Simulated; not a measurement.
# The iron atom (quintet): density functionals in def2-TZVP, part 2 of 2

Gaussian basis; def2-TZVP, all electrons in the functionals, frozen cores in the correlation of double hybrids and RPA. Earlier steps stand in the parts before.

### 12 BHLYP (unrestricted)

Contents of in.yaml:

```yaml
crystal:
  periodic: [false, false, false]
  atoms:
    - {symbol: Fe, position_ang: [0.000000, 0.000000, 0.000000]}
basis:
  gaussian: {orbitals: def2-TZVP}
magnetization: {spin_polarized: true, initial_magnetization: 4}
hamiltonian: {xc: {name: BHLYP}}
```

Started as:

```sh
$ dft run in.yaml --threads 1 --pin off --events-out ev --progress --plain --max-ram 2393MiB
```

Output:

```text
Functional definition: BHLYP
  name "BHLYP"
  cite "Becke, J. Chem. Phys. 98, 1372 (1993) doi:10.1063/1.464304"
  cite "Becke, Phys. Rev. A 38, 3098 (1988) doi:10.1103/PhysRevA.38.3098"
  cite "Lee, Yang & Parr, Phys. Rev. B 37, 785 (1988) doi:10.1103/PhysRevB.37.785"
  parameter a = 0.5
  exchange = (1 - a)*b88_x + a*exact_x
  correlation = lyp_c
305 factors; integrals over basis functions are off by at most 7.4e-5 eV
mean field evaluation 1: about -34379.7814 eV, gradient 4.4e1 eV
mean field evaluation 2: about -34354.4263 eV, gradient 1.2e2 eV
mean field evaluation 4: about -34383.9008 eV, gradient 1.5e0 eV
mean field evaluation 8: about -34384.2950 eV, gradient 1.4e0 eV
mean field evaluation 16: about -34385.5175 eV, gradient 1.4e-5 eV
mean field evaluation 32: about -34385.5175 eV, gradient 6.8e-3 eV
mean field -34385.51749062 eV, -1263.6444604396 hartree, gradient 1.5e-6 eV, S^2 6.007497; 3 other end points of the search recorded, 0 dependent functions left out
reference -34385.51759038 eV, -1263.6444641056 hartree; 15, 11 occupied and 30, 34 virtual orbitals, 305 factors
Total energy: -34385.51759038 eV, -1263.6444641056 hartree
```

Wall time 2.9 s (1 thread of Arm Neoverse V1, shared host).

From the report: ⟨S²⟩ of the determinant 6.007 (pure quintet: 6.00).

### 13 CAM-B3LYP (unrestricted)

Changes to in.yaml since step 12:

```diff
@@ -7,2 +7,2 @@
 magnetization: {spin_polarized: true, initial_magnetization: 4}
-hamiltonian: {xc: {name: BHLYP}}
+hamiltonian: {xc: {name: CAM-B3LYP}}
```

Launched as before.

Output, shortened:

```text
Functional definition: CAM-B3LYP
  name "CAM-B3LYP"
  cite "Yanai, Tew & Handy, Chem. Phys. Lett. 393, 51 (2004) doi:10.1016/j.cplett.2004.06.011"
  cite "Iikura, Tsuneda, Yanai & Hirao, J. Chem. Phys. 115, 3540 (2001) doi:10.1063/1.1383587"
  cite "Becke, Phys. Rev. A 38, 3098 (1988) doi:10.1103/PhysRevA.38.3098"
  cite "Lee, Yang & Parr, Phys. Rev. B 37, 785 (1988) doi:10.1103/PhysRevB.37.785"
  cite "Vosko, Wilk & Nusair, Can. J. Phys. 58, 1200 (1980) doi:10.1139/p80-159"
[...]
  # Exact exchange under (alpha + beta erf(omega r))/r, Becke's under what is left of 1/r.
[...]
305 factors; integrals over basis functions are off by at most 7.4e-5 eV
64 factors; integrals over basis functions are off by at most 2.2e-4 eV
[...]
mean field -34387.87323480 eV, -1263.7310324412 hartree, gradient 2.3e-6 eV, S^2 6.007420; 4 other end points of the search recorded, 0 dependent functions left out
reference -34387.87330658 eV, -1263.7310350791 hartree; 15, 11 occupied and 30, 34 virtual orbitals, 305 factors
Total energy: -34387.87330658 eV, -1263.7310350791 hartree
```

It took 3.9 s on 1 thread of Arm Neoverse V1, shared host.

From the report: ⟨S²⟩ of the determinant 6.007 (pure quintet: 6.00).

### 14 wB97X-V (unrestricted)

Changes to in.yaml since step 13:

```diff
@@ -7,2 +7,2 @@
 magnetization: {spin_polarized: true, initial_magnetization: 4}
-hamiltonian: {xc: {name: CAM-B3LYP}}
+hamiltonian: {xc: {name: wB97X-V}}
```

Launched as before.

Output, shortened:

```text
Functional definition: wB97X-V
  name "wB97X-V"
  cite "Mardirossian & Head-Gordon, Phys. Chem. Chem. Phys. 16, 9904 (2014) doi:10.1039/C3CP54374A"
  cite "Becke, J. Chem. Phys. 107, 8554 (1997) doi:10.1063/1.475007"
  cite "Vydrov & Van Voorhis, J. Chem. Phys. 133, 244103 (2010) doi:10.1063/1.3521275"
[...]
      + integral(e_c_pw_opposite_spin*poly(b97_u_opposite, cos0, cos1)) + vv10(b, c)
305 factors; integrals over basis functions are off by at most 7.4e-5 eV
63 factors; integrals over basis functions are off by at most 1.1e-4 eV
[...]
mean field -34381.62038392 eV, -1263.5012444097 hartree, gradient 6.3e-6 eV, S^2 6.006799; 4 other end points of the search recorded, 0 dependent functions left out
reference -34381.62038277 eV, -1263.5012443676 hartree; 15, 11 occupied and 30, 34 virtual orbitals, 305 factors
Total energy: -34381.62038277 eV, -1263.5012443676 hartree
```

Run time: 11 s. Hardware: 1 thread of Arm Neoverse V1, shared host.

From the report: ⟨S²⟩ of the determinant 6.007 (pure quintet: 6.00).

### 15 wB97M-V (unrestricted)

Changes to in.yaml since step 14:

```diff
@@ -7,2 +7,3 @@
 magnetization: {spin_polarized: true, initial_magnetization: 4}
-hamiltonian: {xc: {name: wB97X-V}}
+hamiltonian: {xc: {name: wB97M-V}}
+output: {orbitals: {seedname: orbitals}}
```

The command is unchanged.

Output, shortened:

```text
Functional definition: wB97M-V
  name "wB97M-V"
  cite "Mardirossian & Head-Gordon, J. Chem. Phys. 144, 214110 (2016) doi:10.1063/1.4952647"
  cite "Becke, J. Chem. Phys. 107, 8554 (1997) doi:10.1063/1.475007"
  cite "Vydrov & Van Voorhis, J. Chem. Phys. 133, 244103 (2010) doi:10.1063/1.3521275"
  # Of w^i u^j: cxij and so on, Table III.
[...]
  gx(w, u) = 1 - cx + cx01*u + cx10*w
  gss(w, u) = css00 + css04*u^4 + css10*w + css20*w^2 + css43*w^4*u^3
  gos(w, u) = cos00 + cos10*w + (cos20 + cos21*u)*w^2 + (cos60 + cos61*u)*w^6
[...]
      + integral(e_c_pw_mod_opposite_spin*gos(b97_w_opposite, b97_u_opposite)) + vv10(b, c)
305 factors; integrals over basis functions are off by at most 7.4e-5 eV
63 factors; integrals over basis functions are off by at most 1.1e-4 eV
[...]
mean field -34384.00582053 eV, -1263.5889075882 hartree, gradient 5.6e-6 eV, S^2 6.006084; 4 other end points of the search recorded, 0 dependent functions left out
reference -34384.00584955 eV, -1263.5889086547 hartree; 15, 11 occupied and 30, 34 virtual orbitals, 305 factors
Total energy: -34384.00584955 eV, -1263.5889086547 hartree
```

Run time: 11 s. Hardware: 1 thread of Arm Neoverse V1, shared host.

From the report: ⟨S²⟩ of the determinant 6.006 (pure quintet: 6.00).

### 16 HSE06 (unrestricted)

Changes to in.yaml since step 15:

```diff
@@ -7,3 +7,2 @@
 magnetization: {spin_polarized: true, initial_magnetization: 4}
-hamiltonian: {xc: {name: wB97M-V}}
-output: {orbitals: {seedname: orbitals}}
+hamiltonian: {xc: {name: HSE06}}
```

Launched as before.

Output, shortened:

```text
Functional definition: HSE06
  name "HSE06"
  cite "Heyd, Scuseria & Ernzerhof, J. Chem. Phys. 118, 8207 (2003) doi:10.1063/1.1564060"
  cite "Krukau, Vydrov, Izmaylov & Scuseria, J. Chem. Phys. 125, 224106 (2006) doi:10.1063/1.2404663"
  cite "Heyd & Scuseria, J. Chem. Phys. 120, 7274 (2004) doi:10.1063/1.1668634"
  cite "Ernzerhof & Perdew, J. Chem. Phys. 109, 3313 (1998) doi:10.1063/1.476928"
  cite "Perdew, Burke & Ernzerhof, Phys. Rev. Lett. 77, 3865 (1996) doi:10.1103/PhysRevLett.77.3865"
  parent pbe
[...]
  # The whole range is PBE's own exchange, as in plane waves. The composition of these papers is wPBEh.
[...]
305 factors; integrals over basis functions are off by at most 7.4e-5 eV
35 factors; integrals over basis functions are off by at most 1.4e-6 eV
[...]
mean field -34379.66867030 eV, -1263.4295202571 hartree, gradient 8.9e-6 eV, S^2 6.009086; 4 other end points of the search recorded, 0 dependent functions left out
reference -34379.66869574 eV, -1263.4295211922 hartree; 15, 11 occupied and 30, 34 virtual orbitals, 305 factors
Total energy: -34379.66869574 eV, -1263.4295211922 hartree
```

It took 6 s on 1 thread of Arm Neoverse V1, shared host.

From the report: ⟨S²⟩ of the determinant 6.009 (pure quintet: 6.00).

### 17 B2PLYP (unrestricted)

Changes to in.yaml since step 16:

```diff
@@ -7,2 +7,3 @@
 magnetization: {spin_polarized: true, initial_magnetization: 4}
-hamiltonian: {xc: {name: HSE06}}
+hamiltonian: {xc: {name: B2PLYP}}
+correlation: {electrons: outside_noble_gas}
```

Same command.

Output, shortened:

```text
Functional definition: B2PLYP
  name "B2PLYP"
  cite "Grimme, J. Chem. Phys. 124, 034108 (2006) doi:10.1063/1.2148954"
  cite "Becke, Phys. Rev. A 38, 3098 (1988) doi:10.1103/PhysRevA.38.3098"
  cite "Lee, Yang & Parr, Phys. Rev. B 37, 785 (1988) doi:10.1103/PhysRevB.37.785"
[...]
305 factors; integrals over basis functions are off by at most 7.4e-5 eV
[...]
mean field -34376.90577761 eV, -1263.3279858236 hartree, gradient 1.8e-6 eV, S^2 6.009181; 4 other end points of the search recorded, 0 dependent functions left out
9 core orbitals not correlated: weight in the atoms' cores, before any rotation towards them, 1.000 or more for the frozen orbitals, at most 0.000 for the correlated occupied ones
reference -34376.90587031 eV, -1263.3279892302 hartree; 6, 2 occupied and 30, 34 virtual orbitals, 305 factors
second order -4.84880191 eV of doubles, -0.00000000 eV of singles
Total energy: -34378.21504683 eV, -1263.3761005799 hartree
```

Run time: 4.4 s. Hardware: 1 thread of Arm Neoverse V1, shared host.

From the report: ⟨S²⟩ of the determinant 6.009 (pure quintet: 6.00).

### 18 PBE-QIDH (unrestricted)

Changes to in.yaml since step 17:

```diff
@@ -7,3 +7,3 @@
 magnetization: {spin_polarized: true, initial_magnetization: 4}
-hamiltonian: {xc: {name: B2PLYP}}
+hamiltonian: {xc: {name: PBE-QIDH}}
 correlation: {electrons: outside_noble_gas}
```

Same command.

Output, shortened:

```text
Functional definition: PBE-QIDH
  name "PBE-QIDH"
  cite "Brémond, Sancho-García, Pérez-Jiménez & Adamo, J. Chem. Phys. 141, 031101 (2014) doi:10.1063/1.4890314"
  cite "Perdew, Burke & Ernzerhof, Phys. Rev. Lett. 77, 3865 (1996) doi:10.1103/PhysRevLett.77.3865"
[...]
305 factors; integrals over basis functions are off by at most 7.4e-5 eV
[...]
mean field -34371.36319205 eV, -1263.1242995612 hartree, gradient 2.4e-6 eV, S^2 6.011646; 2 other end points of the search recorded, 0 dependent functions left out
9 core orbitals not correlated: weight in the atoms' cores, before any rotation towards them, 1.000 or more for the frozen orbitals, at most 0.000 for the correlated occupied ones
reference -34371.36319962 eV, -1263.1242998393 hartree; 6, 2 occupied and 30, 34 virtual orbitals, 305 factors
second order -4.46531969 eV of doubles, -0.00000000 eV of singles
Total energy: -34372.85163952 eV, -1263.1789989965 hartree
```

Wall time 3.8 s (1 thread of Arm Neoverse V1, shared host).

From the report: ⟨S²⟩ of the determinant 6.012 (pure quintet: 6.00).

### 19 RPA-PBE

Contents of in.yaml:

```yaml
crystal:
  periodic: [false, false, false]
  atoms:
    - {symbol: Fe, position_ang: [0.000000, 0.000000, 0.000000]}
basis:
  gaussian: {orbitals: def2-TZVP}
magnetization: {spin_polarized: true, initial_magnetization: 4}
hamiltonian: {xc: {name: PBE}}
correlation: {method: rpa, electrons: outside_noble_gas}
```

The command is unchanged.

Output, shortened:

```text
Functional definition: PBE
  name "PBE"
  cite "Perdew, Burke & Ernzerhof, Phys. Rev. Lett. 77, 3865 (1996) doi:10.1103/PhysRevLett.77.3865"
  parent pbe
[...]
305 factors; integrals over basis functions are off by at most 7.4e-5 eV
[...]
mean field -34379.38596645 eV, -1263.4191310824 hartree, gradient 2.8e-6 eV, S^2 6.007778; 14 other end points of the search recorded, 0 dependent functions left out
9 core orbitals not correlated: weight in the atoms' cores, before any rotation towards them, 1.000 or more for the frozen orbitals, at most 0.000 for the correlated occupied ones
reference -34350.00223870 eV, -1262.3392990044 hartree; 6, 2 occupied and 30, 34 virtual orbitals, 305 factors
Total energy: -34358.75112136 eV, -1262.6608145120 hartree
```

Wall time 16 s (1 thread of Arm Neoverse V1, shared host).

From the report: ⟨S²⟩ of the determinant 6.008 (pure quintet: 6.00).

### 20 Side by side

| functional | energy (eV) | ⟨S²⟩ | time |
| --- | --- | --- | --- |
| SPW92 | -34318.4538 | 6.008 | 4 s |
| PBE | -34379.3860 | 6.008 | 14 s |
| BLYP | -34387.7732 | 6.008 | 14 s |
| revPBE | -34383.2786 | 6.008 | 13 s |
| r2SCAN | -34385.2728 | 6.017 | 28 s |
| B97M-V | -34378.2446 | 6.009 | 27 s |
| PBE0 | -34379.8294 | 6.009 | 6 s |
| B3LYP | -34386.9668 | 6.009 | 4.3 s |
| r2SCANh | -34384.9258 | 6.020 | 5 s |
| r2SCAN0 | -34384.5400 | 6.018 | 8.5 s |
| BHLYP | -34385.5176 | 6.007 | 2.9 s |
| CAM-B3LYP | -34387.8733 | 6.007 | 3.9 s |
| wB97X-V | -34381.6204 | 6.007 | 11 s |
| wB97M-V | -34384.0058 | 6.006 | 11 s |
| HSE06 | -34379.6687 | 6.009 | 6 s |
| B2PLYP | -34378.2150 | 6.009 | 4.4 s |
| PBE-QIDH | -34372.8516 | 6.012 | 3.8 s |
| RPA-PBE | -34358.7511 | 6.008 | 16 s |

Orbital levels of the runs that wrote orbitals: PBE HOMO -3.85, LUMO -3.61 eV; PBE0 HOMO -5.42, LUMO -2.74 eV; wB97M-V HOMO -7.45, LUMO -0.07 eV.

### 21 Outcome

The summary covers parts 1 to 2.

| quantity | value |
| --- | --- |
| spread of total energies | 69.4 eV |
| quickest, slowest | BHLYP 2.9 s, r2SCAN 28 s |

**Reading.** Total energies of different functionals can't be ranked; only differences within one functional count. These atomic energies are the zero for atomisation energies at the same level.
